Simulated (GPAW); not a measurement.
The system is Ti3As.

```
As Ti
1.0
     5.02177    0.00000    0.00000
     0.00000    5.02177    0.00000
     0.00000    0.00000    5.02177
As Ti
2 6
Direct
  0.00000 0.00000 0.00000
  0.50000 0.50000 0.50000
  0.00000 0.50000 0.75000
  0.00000 0.50000 0.25000
  0.75000 0.00000 0.50000
  0.25000 0.00000 0.50000
  0.50000 0.75000 0.00000
  0.50000 0.25000 0.00000
```

The cell comes from a database or a generator and needn't be the stable form of this composition.

| Quantity | Value |
| --- | --- |
| Program | GPAW 26.7.0 |
| Task | relaxation of cell and atoms |
| Functional | PBEsol |
| Potentials or basis | PAW data sets generated in the run's folder for this functional |
| Cutoff | 600 eV |
| Basis | pw |
| k mesh | 4 × 4 × 4 |
| Occupations | fermi-dirac, width 0.05 eV |
| Spin | no spin polarisation |

At the start: pressure -5.0 GPa; volume 15.83 Å³/atom.

Question: How do energy, volume and symmetry change on relaxing?

Answer: Over 4 steps the energy falls by 6.9 meV/atom and the volume is 15.23 Å³/atom (-3.8 %); space group Pm-3n (No. 223, to 0.05 Å).

Step by step:
```tsv
step	energy change (eV)	largest force (eV/Å)	pressure (GPa)	volume (Å³)
1	0.0000	0.0000	-5.01	126.64
2	-0.0090	0.0000	-4.69	126.30
3	-0.0548	0.0000	0.22	121.62
4	-0.0551	0.0000	-0.01	121.82
```

Final structure:
```xyz
8
Lattice="4.9572 0.0000 0.0000 0.0000 4.9572 0.0000 0.0000 0.0000 4.9572" Properties=species:S:1:pos:R:3 pbc="T T T"
As    0.0000    0.0000    0.0000
As    2.4786    2.4786    2.4786
Ti    0.0000    2.4786    3.7179
Ti    0.0000    2.4786    1.2393
Ti    3.7179    0.0000    2.4786
Ti    1.2393    0.0000    2.4786
Ti    2.4786    3.7179    0.0000
Ti    2.4786    1.2393    0.0000
```

Caveat: the real-space grid changes only in steps as the cell moves.

The PBEsol cell relaxation behind this (8 atoms in its input) took 4 min of wall time on one thread of Arm Neoverse V2. The host was shared with other jobs, which can slow a run.
